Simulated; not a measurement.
Runs of the program on CdPbS2. Symmetry: P4/mmm, No. 123, tetragonal system. Conventional cell: a = 4.092 Å, b = 4.092 Å, c = 5.794 Å, α = 90.00°, β = 90.00°, γ = 90.00°. Pb (site symmetry 4/mmm) has 6 S at 2.89 to 2.90 Å as nearest neighbours. Around Cd (site symmetry 4/mmm) lie 6 S at 2.89 to 2.90 Å. S (site symmetry 4/mmm) has 4 Cd at 2.89 Å and 2 Pb at 2.90 Å as nearest neighbours. S (site symmetry 4/mmm) has 4 Pb at 2.89 Å and 2 Cd at 2.90 Å as nearest neighbours. The cell comes from a database or a generator and needn't be the stable form of this composition.

```tsv
task	level	potentials or basis	k mesh	cutoff (eV)	smearing	basis error allowed	mesh quality	gap on the mesh (eV)	pressure (GPa)
single point	PBEsol	all-electron LAPW, scalar-relativistic	7 × 7 × 5	187	fermi-dirac 0.05 eV	0.001 eV/atom	not flagged	none	-3.7
band structure	LDA	all-electron LAPW, scalar-relativistic	7 × 7 × 5	173	fermi-dirac 0.05 eV	0.002 eV/atom	not flagged	-	(a)
density of states	PBEsol	all-electron PAW datasets made for the crystal	7 × 7 × 5	260	fermi-dirac 0.05 eV	-	not flagged	none	-3.7
single point	PBEsol	all-electron LAPW, scalar-relativistic	4 × 4 × 3	173	fermi-dirac 0.03 eV	0.002 eV/atom	coarse	none	-3.8
phonons	PBEsol	all-electron LAPW, scalar-relativistic	7 × 7 × 5	184	fermi-dirac 0.05 eV	0.002 eV/atom	not flagged	none	-
```

Alike in all rows: no spin polarisation; cell as given.

Q: Estimate the missing entries.

A: (a) -5.6.

Caveats: some runs use coarse meshes; the program warned that the printed levels may be off, so bands, gaps and densities of states are rough (some runs); the k mesh is thin for a metal, which can move the energy by tens of meV per atom (some runs); a metal's response needs a denser mesh (some runs); some modes are imaginary (some runs).

A k mesh can miss the band edges, and the runs leave out spin-orbit coupling on Cd, Pb.

A gap of «none» marks a metal or a gap under the smearing width.

Not every run made on this cell is shown here.

Time and hardware: 5 timed runs behind this took 3.1 to 75 s of wall time each (median 14 s), on 2 threads of various Arm Neoverse and Intel Xeon processors. Among them: PBEsol single point (2 runs, 4 atoms), 3.1 to 14 s each; LDA band structure (4 atoms), 20 s; PBEsol phonon run, 75 s. Launch command: `dft run input.yaml --threads 2 --pin off --max-ram 8192MiB --backend cpu --events-out ev --progress --plain --runs-dir out`. Each time covers all that its run computed. The hosts were shared, so the times are rough. The program was a development build.
